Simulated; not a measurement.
# Sb: a listed cell, distorted in several ways, part 2 of 2

Aim: see how energy, forces, stress and gap of Sb answer to random distortions, further strains and shifts, swapped elements, distortions that keep the symmetry, other functionals. Nothing is relaxed unless a step says so.

DFT PBE, scalar-relativistic, plane waves, PAW. Earlier steps stand in the parts before.

**9. A change within the space group**

What differs from the listed cell: strain xx, yy, zz, yz, xz, xy = +0.7, +0.7, -5.3, +0.0, +0.0, +0.0 %.

input.yaml

```yaml
crystal:
  lattice:
    - [-1.5882854075, 1.5882854075, 2.5694260667]
    - [1.5882854075, -1.5882854075, 2.5694260667]
    - [1.5882854075, 1.5882854075, -2.5694260667]
  atoms:
    - { symbol: Sb, position: [0.0, 0.0, 0.0] }
basis:
  ecutwfc: 420
kpoints:
  mp_grid: { grid: [18, 18, 18] }
hamiltonian:
  xc: pbe
scf:
  occupations: { method: gaussian, width: 0.1 }
output:
  forces: true
  stress: true
  eigenvalues: true
```

Launch:

```
$ dft run input.yaml --threads 1 --pin off --max-ram 1331MiB --backend cpu --events-out ev --progress --plain --runs-dir out
```

The log of the run, cut to the lines that bear on the results:

```text
Warning: RAYON_NUM_THREADS=1 ignored (pool sized by the plan → 1); use --threads N
[...]
Pseudopotentials: kind: paw
Pseudopotential: Sb, paw, valence charge 15, recommended cutoff 420 eV (normal), Sb.paw
Functional definition: PBE
[...]
Crystal: 1 atoms, lattice volume = 25.927 Å³
Basis set: ecut = 420 eV, 509 PW (Γ), exchange–correlation on 48×48×48 points (8 copies of the dense FFT grid, shifted against one another)
Bands: 12, of which v1, the nominal top of the filled ones, is band 8 counted from 1 (7 counted from 0)
Symmetry: 16 space group operations
Space group: I4/mmm (ITA 139), of the structure as read, at distance tolerance 3.0e-5 Å
k-points: 480 of 5832
[...]
SCF iter   1: F=—  HF=-6484.161215 eV  |F-HF|=—  |Δ(HF+E_count)|=         —  Δρ=9.66e-4  dr2=1.91e-4  ethr=1.77e-3  ⟨swp⟩=5.0  Hψ=33642  notcnv=0
[...]
SCF iter   6: F=-6484.160748 eV  HF=-6484.160748 eV  |F-HF|=1.96e-8  |Δ(HF+E_count)|=   1.36e-8  Δρ=8.20e-6  dr2=2.00e-8  ethr=6.67e-10  ⟨swp⟩=6.2  Hψ=25410  notcnv=0
[...]
SCF converged after 6 iterations
Free energy (F): -6484.160748 eV
[...]
E sigma→0 (E₀):  -6484.158666 eV
Entropy (-TS):   -0.004164 eV (-4.164 meV/atom)
Fermi energy:    12.317942 eV
[...]
--- Forces (eV/Å), atoms counted from 1 ---
  atom   1  Sb     0.00000000     0.00000000     0.00000000
[...]
--- Stress (GPa, compression-positive) ---
        4.151588      -0.000000       0.000000
       -0.000000       4.151588      -0.000000
       -0.000000       0.000000       4.450484
  P = ⅓ Tr σ = 4.2512 GPa (42.512 kbar)
--- Band table (eV; the first three rows and the last of 480) ---
  k-point 0: bands = ["-17.0767", "-17.0335", "-17.0213", "-17.0213", "-16.9626", "-0.9364", "17.6819", "17.9495", "17.9495", "22.5066", "22.6703", "23.4540"]
[...]
```

It took 15 s on 1 thread of an x86-64 CPU, shared host; peak memory 0.44 GiB.

**10. A change within a subgroup**

The change: strain xx, yy, zz, yz, xz, xy = -0.5, -0.5, -0.4, +0.6, -0.6, -1.0 %.

input.yaml

```yaml
crystal:
  lattice:
    - [-1.6005456111, 1.6005456111, 2.7198900514]
    - [1.5694667967, -1.5694667967, 2.6837557505]
    - [1.5690148074, 1.537935993, -2.701822901]
  atoms:
    - { symbol: Sb, position: [0.0, 0.0, 0.0] }
basis:
  ecutwfc: 420
kpoints:
  mp_grid: { grid: [16, 16, 16] }
hamiltonian:
  xc: pbe
scf:
  occupations: { method: gaussian, width: 0.1 }
output:
  forces: true
  stress: true
  eigenvalues: true
```

Launch:

```
$ dft run input.yaml --threads 1 --pin off --max-ram 1331MiB --backend cpu --events-out ev --progress --plain --runs-dir out
```

The log of the run, cut to the lines that bear on the results:

```text
Warning: RAYON_NUM_THREADS=1 ignored (pool sized by the plan → 1); use --threads N
[...]
Pseudopotentials: kind: paw
Pseudopotential: Sb, paw, valence charge 15, recommended cutoff 420 eV (normal), Sb.paw
Functional definition: PBE
[...]
Crystal: 1 atoms, lattice volume = 26.609 Å³
Basis set: ecut = 420 eV, 517 PW (Γ), exchange–correlation on 48×48×48 points (8 copies of the dense FFT grid, shifted against one another)
Bands: 12, of which v1, the nominal top of the filled ones, is band 8 counted from 1 (7 counted from 0)
Symmetry: 4 space group operations
Space group: C2/m (ITA 12), of the structure as read, at distance tolerance 3.0e-5 Å
k-points: 1098 of 4096
[...]
SCF iter   1: F=—  HF=-6484.181291 eV  |F-HF|=—  |Δ(HF+E_count)|=         —  Δρ=8.41e-4  dr2=1.17e-4  ethr=1.77e-3  ⟨swp⟩=5.0  Hψ=77523  notcnv=0
[...]
SCF iter   6: F=-6484.180816 eV  HF=-6484.180816 eV  |F-HF|=2.00e-10  |Δ(HF+E_count)|=   4.46e-9  Δρ=2.65e-6  dr2=2.21e-9  ethr=2.47e-10  ⟨swp⟩=3.6  Hψ=51367  notcnv=0
[...]
SCF converged after 6 iterations
Free energy (F): -6484.180816 eV
[...]
E sigma→0 (E₀):  -6484.179263 eV
Entropy (-TS):   -0.003107 eV (-3.107 meV/atom)
Fermi energy:    11.903096 eV
[...]
--- Forces (eV/Å), atoms counted from 1 ---
  atom   1  Sb     0.00000000     0.00000000     0.00000000
[...]
--- Stress (GPa, compression-positive) ---
        2.845948      -0.467065      -0.252837
       -0.467065       2.845948       0.252837
       -0.252837       0.252837       2.880340
  P = ⅓ Tr σ = 2.8574 GPa (28.574 kbar)
--- Band table (eV; the first three rows and the last of 1098) ---
  k-point 0: bands = ["-17.5102", "-17.4618", "-17.4264", "-17.4232", "-17.3699", "-1.1754", "16.6056", "17.3654", "17.4504", "21.8153", "22.4696", "23.0742"]
[...]
```

Run time: 36 s. Hardware: 1 thread of an x86-64 CPU, shared host; peak memory 0.62 GiB.

**11. Summary of results**

This closing draws on all 2 parts.

```
step                                             case  energy (meV/atom)  pressure (GPa)  largest force (eV/Å)  gap on the mesh (eV)
   2               a random distortion, cell strained               +0.0             5.4                  0.00                  0.00
   3               a random distortion, cell strained             +48.5*             9.6                  0.00                  0.00
   4  another functional, on a distorted cell: r2SCAN                n/a             5.3                  0.00                  0.00
   5                  a change within the space group             -37.4*             0.2                  0.00                  0.00
   6                       a change within a subgroup              -18.6             3.2                  0.00                  0.00
   8       one element swapped, cell strained: Sb → N                n/a           -31.1                  0.00                  0.00
   9                  a change within the space group              -9.2*             4.3                  0.00                  0.00
  10                       a change within a subgroup             -29.8*             2.9                  0.00                  0.00
```

Energies are counted from step 2, with the smearing taken to zero; a star marks another k mesh, which can shift energies by itself, so starred rows don't rank against the others. Other atoms or functionals have another zero of energy (n/a). A gap of 0.00 means none on the mesh at this level.

**Reading.** With one atom in the cell, moving it shifts the whole crystal, so no force arises from that. The distorted cells of the listed formula and level show no gap on the mesh. The runs treat Sb without spin-orbit coupling. 
